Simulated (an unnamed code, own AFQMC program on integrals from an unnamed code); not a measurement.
# The selenium atom (triplet): quantum Monte Carlo beside coupled cluster, def2-TZVPP, part 2 of 2

unnamed code, Gaussian basis, and an in-house AFQMC program on its integrals; all values are calculated; def2-TZVPP, frozen cores.

**10. Full CI**

Input file in.yaml:

```yaml
hamiltonian:
  integrals:
    folder: ../ham
correlation: {method: fci}
```

Command:

```
> dft run in.yaml --threads 1 --pin off --events-out ev --progress --plain --max-ram 24576MiB --backend cuda --devices 0, --max-vram 18GiB
```

Output:

```text
Functional definition: HF
  name "HF"
  cite "Fock, Z. Phys. 61, 126 (1930) doi:10.1007/BF01340294"
  parent pbe
  exchange = exact_x
  correlation = 0
reference -65302.62461849 eV, -2399.8271910208 hartree; 4, 2 occupied and 30, 32 virtual orbitals, 322 factors
state -65305.98481308 eV, -2399.9506758945 hartree
Total energy: -65305.98481308 eV, -2399.9506758945 hartree
```

Wall time 15 s (1 × NVIDIA H100 80GB HBM3 with 1 thread of AMD EPYC 7R13 (Zen 3), shared host); peak host memory 1.6 GiB.

From the report: 3,253,206 determinants.

**11. Full CI (quintet)**

Input file in.yaml:

```yaml
crystal:
  periodic: [false, false, false]
  atoms:
    - {symbol: Se, position_ang: [0.000000, 0.000000, 0.000000]}
basis:
  gaussian: {orbitals: def2-TZVPP}
magnetization: {spin_polarized: false, initial_magnetization: 4}
correlation: {method: fci, electrons: outside_noble_gas}
```

Same command.

Output (excerpt; [...] marks lines left out):

```text
Functional definition: HF
  name "HF"
  cite "Fock, Z. Phys. 61, 126 (1930) doi:10.1007/BF01340294"
  parent pbe
[...]
435 factors; integrals over basis functions are off by at most 4.7e-8 eV
[...]
mean field -65292.53763583 eV, -2399.4565012450 hartree, gradient 2.1e-6 eV, S^2 6.000000; 19 other end points of the search recorded, 0 dependent functions left out
[...]
determinant -65292.53763583 eV, -2399.4565012450 hartree, with singles and doubles -65295.12172100 eV, -2399.5514646235 hartree
determinant -65292.53192475 eV, -2399.4562913668 hartree, with singles and doubles -65295.12323027 eV, -2399.5515200882 hartree
determinant -65292.23716330 eV, -2399.4454590835 hartree, with singles and doubles -65294.98316854 eV, -2399.5463729147 hartree
determinant -65292.53763583 eV, -2399.4565012450 hartree, with singles and doubles -65295.13463296 eV, -2399.5519391294 hartree
determinant -65292.53192475 eV, -2399.4562913668 hartree, with singles and doubles -65295.13466790 eV, -2399.5519404135 hartree
determinant -65292.23716330 eV, -2399.4454590835 hartree, with singles and doubles -65294.99267363 eV, -2399.5467222201 hartree
14 core orbitals not correlated: weight in the atoms' cores, before any rotation towards them, 1.000 or more for the frozen orbitals, at most 0.000 for the correlated occupied ones
reference -65292.53763583 eV, -2399.4565012450 hartree; 5, 1 occupied and 29, 33 virtual orbitals, 435 factors
state -65295.21904232 eV, -2399.5550411163 hartree
14 core orbitals not correlated: weight in the atoms' cores, before any rotation towards them, 1.000 or more for the frozen orbitals, at most 0.000 for the correlated occupied ones
state -65295.21906467 eV, -2399.5550419375 hartree
Total energy: -65295.21906467 eV, -2399.5550419375 hartree
```

Wall time 26 s (1 × NVIDIA H100 80GB HBM3 with 1 thread of AMD EPYC 7R13 (Zen 3), shared host); peak host memory 1.6 GiB.

From the report: 1,181,808 determinants, symmetry B1u.

**12. CCSDT(Q) on UHF**

Input file in.yaml:

```yaml
crystal:
  periodic: [false, false, false]
  atoms:
    - {symbol: Se, position_ang: [0.000000, 0.000000, 0.000000]}
basis:
  gaussian: {orbitals: def2-TZVPP}
magnetization: {spin_polarized: true, initial_magnetization: 2}
correlation: {method: ccsdt_q, electrons: outside_noble_gas}
```

Same command.

Output (excerpt; [...] marks lines left out):

```text
Functional definition: HF
  name "HF"
  cite "Fock, Z. Phys. 61, 126 (1930) doi:10.1007/BF01340294"
  parent pbe
[...]
435 factors; integrals over basis functions are off by at most 4.7e-8 eV
[...]
mean field -65302.62461994 eV, -2399.8271910741 hartree, gradient 3.3e-6 eV, S^2 2.010209; 5 other end points of the search recorded, 0 dependent functions left out
14 core orbitals not correlated: weight in the atoms' cores, before any rotation towards them, 1.000 or more for the frozen orbitals, at most 0.000 for the correlated occupied ones
reference -65302.62461994 eV, -2399.8271910741 hartree; 4, 2 occupied and 30, 32 virtual orbitals, 435 factors
second order -2.72433734 eV of doubles, -0.00000000 eV of singles
cycle   1  -3.12109880 eV  change   -4.0e-1 eV  update   4.9e-2
[...]
cycle  11  -3.35762736 eV  change    4.7e-7 eV  update   2.7e-7
perturbative correction -0.00227272 eV, -0.0000835210 hartree
Total energy: -65305.98452002 eV, -2399.9506651247 hartree
```

Run time: 3 s. Hardware: 1 × NVIDIA H100 80GB HBM3 with 1 thread of AMD EPYC 7R13 (Zen 3), shared host; peak host memory 1.6 GiB.

From the report: ⟨S²⟩ of the determinant 2.010 (pure triplet: 2.00); correlation -3.3599 eV; T1 0.008; largest double amplitude 0.05.

**13. CCSDTQ on UHF**

in.yaml: that of step 12 with these lines changed.

```diff
@@ -7,2 +7,2 @@
 magnetization: {spin_polarized: true, initial_magnetization: 2}
-correlation: {method: ccsdt_q, electrons: outside_noble_gas}
+correlation: {method: ccsdtq, electrons: outside_noble_gas}
```

Launched as before.

Output (excerpt; [...] marks lines left out):

```text
Functional definition: HF
  name "HF"
  cite "Fock, Z. Phys. 61, 126 (1930) doi:10.1007/BF01340294"
  parent pbe
[...]
435 factors; integrals over basis functions are off by at most 4.7e-8 eV
[...]
mean field -65302.62461994 eV, -2399.8271910741 hartree, gradient 3.3e-6 eV, S^2 2.010209; 5 other end points of the search recorded, 0 dependent functions left out
14 core orbitals not correlated: weight in the atoms' cores, before any rotation towards them, 1.000 or more for the frozen orbitals, at most 0.000 for the correlated occupied ones
reference -65302.62461994 eV, -2399.8271910741 hartree; 4, 2 occupied and 30, 32 virtual orbitals, 435 factors
second order -2.72433734 eV of doubles, -0.00000000 eV of singles
cycle   1  -3.12109880 eV  change   -4.0e-1 eV  update   4.9e-2
[...]
cycle  11  -3.36015379 eV  change    2.0e-7 eV  update   6.7e-7
Total energy: -65305.98477373 eV, -2399.9506744483 hartree
```

Run time: 7 s. Hardware: 1 × NVIDIA H100 80GB HBM3 with 1 thread of AMD EPYC 7R13 (Zen 3), shared host; peak host memory 1.6 GiB.

From the report: ⟨S²⟩ of the determinant 2.010 (pure triplet: 2.00); correlation -3.3602 eV; T1 0.008; largest double amplitude 0.05.

**14. Phaseless AFQMC, CISD trial on UHF**

It reads the integrals that the CCSD(T) run on this determinant wrote.

Command:

```
> afqmc ham --method phaseless --trial cisd --walkers 4000 --populations 20 --least-time 60 --time-step 0.005 --steps-per-block 50 --equilibration-blocks 28 --max-blocks 4000 --target-error 9e-05 --factor-cut 1e-05 --start spin_pure --seed 1194 --release-times 0.24,0.5,1,1.5 --release-step 0.02 --release-every 3 --taylor-order 6
```

Output:

```text
orbitals 34  electrons 4 2  factors 255 of 322
reference energy -2399.82719102 Eh
CCSD correlation -0.11910762 Eh in 8 cycles, weight of the determinant in the CISD state 0.9382
energy of the start -2399.946209 Eh
 block  time / (1/Eh)  mean weight  energy / Eh
     1     0.250  1.0002  -2399.946125
     2     0.500  0.9999  -2399.946980
     3     0.750  0.9999  -2399.947933
     4     1.000  0.9998  -2399.948558
     5     1.250  0.9999  -2399.949087
     6     1.500  1.0003  -2399.949239
     7     1.750  0.9999  -2399.949790
     8     2.000  1.0000  -2399.950054
     9     2.250  0.9999  -2399.950209
    10     2.500  1.0000  -2399.950495
    11     2.750  1.0001  -2399.950472
    12     3.000  1.0001  -2399.950496
    13     3.250  1.0000  -2399.950584
    14     3.500  0.9998  -2399.950732
    15     3.750  1.0000  -2399.950766
    16     4.000  1.0001  -2399.950742
    17     4.250  1.0000  -2399.950749
    18     4.500  1.0000  -2399.950686
    19     4.750  0.9999  -2399.950785
    20     5.000  1.0001  -2399.950556
    21     5.250  1.0001  -2399.950349
    22     5.500  0.9999  -2399.950484
    23     5.750  1.0000  -2399.950538
    24     6.000  1.0000  -2399.950313
    25     6.250  0.9998  -2399.950520
    26     6.500  1.0000  -2399.950303
    27     6.750  1.0000  -2399.950569
    28     7.000  0.9999  -2399.950636
    29     7.250  0.9999  -2399.950451
    30     7.500  1.0002  -2399.950460
    31     7.750  1.0001  -2399.950590
    32     8.000  1.0001  -2399.950474
    33     8.250  1.0001  -2399.950737
    34     8.500  1.0002  -2399.950509
    35     8.750  1.0003  -2399.950224
    36     9.000  1.0001  -2399.950429
    37     9.250  0.9999  -2399.950443
    38     9.500  1.0002  -2399.950713
    39     9.750  1.0000  -2399.950660
    40    10.000  0.9999  -2399.950654
    41    10.250  1.0000  -2399.950491
    42    10.500  1.0001  -2399.950454
    43    10.750  1.0000  -2399.950727
    44    11.000  0.9999  -2399.950704
    45    11.250  1.0000  -2399.950592
    46    11.500  1.0000  -2399.950328
    47    11.750  1.0000  -2399.950580
    48    12.000  1.0003  -2399.950643
    49    12.250  1.0001  -2399.950573
    50    12.500  0.9999  -2399.950504
    51    12.750  0.9998  -2399.950561
    52    13.000  1.0000  -2399.950459
    53    13.250  0.9998  -2399.950357
    54    13.500  0.9997  -2399.950410
    55    13.750  0.9998  -2399.950396
    56    14.000  1.0003  -2399.950228
    57    14.250  0.9998  -2399.950328
    58    14.500  1.0002  -2399.950445
    59    14.750  1.0000  -2399.950254
    60    15.000  0.9999  -2399.950507
    61    15.250  1.0000  -2399.950530
    62    15.500  1.0000  -2399.950571
    63    15.750  1.0000  -2399.950414
    64    16.000  0.9998  -2399.950075
    65    16.250  1.0000  -2399.950109
    66    16.500  1.0000  -2399.950502
    67    16.750  1.0000  -2399.950231
    68    17.000  0.9998  -2399.950344
    69    17.250  1.0001  -2399.950394
    70    17.500  1.0001  -2399.950496
    71    17.750  1.0000  -2399.950326
    72    18.000  0.9997  -2399.950447
    73    18.250  0.9999  -2399.950767
    74    18.500  0.9999  -2399.950637
    75    18.750  1.0004  -2399.950575
    76    19.000  1.0000  -2399.950561
    77    19.250  1.0001  -2399.950490
    78    19.500  1.0001  -2399.950113
error from the spread of 20 populations
released: time / (1/Eh)  energy / Eh  error  mean overlap
  0.24  -2399.950526  0.000043  1.0012
  0.50  -2399.950591  0.000036  1.0005
  1.00  -2399.950624  0.000034  1.0008
  1.50  -2399.950634  0.000028  0.9977
energy -2399.950469 +/- 0.000055 Eh
```

Energy -65305.9792 ± 0.0015 eV. Caveats: constraint bias not in the error.

**15. Free-projection AFQMC, CISD trial on UHF**

It reads the integrals that the CCSD(T) run on this determinant wrote.

Command:

```
> afqmc ham --method free --trial cisd --walkers 4000 --time-step 0.03 --max-blocks 4000 --target-error 0.00018 --factor-cut 1e-05 --seed 50 --times 0,0.3,0.6,1.2,1.8,2.4,3.6,4.8,6 --taylor-order 8
```

Output:

```text
orbitals 34  electrons 4 2  factors 255 of 322
reference energy -2399.82719102 Eh
CCSD correlation -0.11910762 Eh in 8 cycles, weight of the determinant in the CISD state 0.9382
repeat  energy at the last time / Eh  error
    10  -2399.950848  0.000073
    20  -2399.950736  0.000060
    30  -2399.950743  0.000049
time / (1/Eh)  energy / Eh  error  mean overlap
  0.00  -2399.946302  0.000005  1.0660
  0.30  -2399.948913  0.000012  1.0657
  0.60  -2399.949864  0.000015  1.0659
  1.20  -2399.950463  0.000017  1.0665
  1.80  -2399.950587  0.000026  1.0677
  2.40  -2399.950667  0.000029  1.0669
  3.60  -2399.950666  0.000028  1.0721
  4.80  -2399.950757  0.000036  1.0713
  6.00  -2399.950735  0.000049  1.0747
energy -2399.950735 +/- 0.000049 Eh
```

Hardware: 1 × NVIDIA H100 80GB HBM3 with 2 threads of AMD EPYC 7R13 (Zen 3), shared host.

Energy -65305.9864 ± 0.0013 eV. Caveats: remainder of the start not in the error.

**16. AFQMC on the ladder**


On the UHF determinant, counted from CCSDTQ (a yardstick, not exact):

```csv
level,energy (eV),from CCSDTQ (meV),statistical error (meV)
HF,-65302.6246,+3360.2,
MP2,-65305.3489,+635.8,
CCSD,-65305.8657,+119.1,
CCSD(T),-65305.9656,+19.2,
CCSDT(Q),-65305.9845,+0.3,
CCSDTQ,-65305.9848,0.0,
"Phaseless AFQMC, CISD trial, step 0.005, 4000 walkers",-65305.9792,+5.6,1.5
"Free-projection AFQMC, CISD trial, step 0.03, 4000 walkers",-65305.9864,-1.6,1.3
```

The functionals' totals stand on their own zeros and serve differences with other points: PBE -65337.937 eV; r2SCAN -65347.471 eV; PBE0 -65340.118 eV; B3LYP -65348.842 eV; wB97M-V -65344.278 eV; B2PLYP -65336.656 eV.

**17. Summary of results**

The summary covers parts 1 to 2.

| quantity | value |
| --- | --- |
| CCSD(T) on UHF from CCSDTQ | +19.2 meV |
| Phaseless AFQMC, CISD trial on UHF from CCSDTQ | +5.6 ± 1.5 meV |
| Free-projection AFQMC, CISD trial on UHF from CCSDTQ | -1.6 ± 1.3 meV |

**Reading.** On UHF the phaseless walk with the CISD trial lies +5.6 meV from CCSDTQ, 4 times its error bar. Free projection has no constraint; at the last time it gives -1.6 ± 1.3 meV, and from a start that isn't spin pure other spins can mix in. Error bars are statistical and leave out the constraint, the time step and what remains of the start.
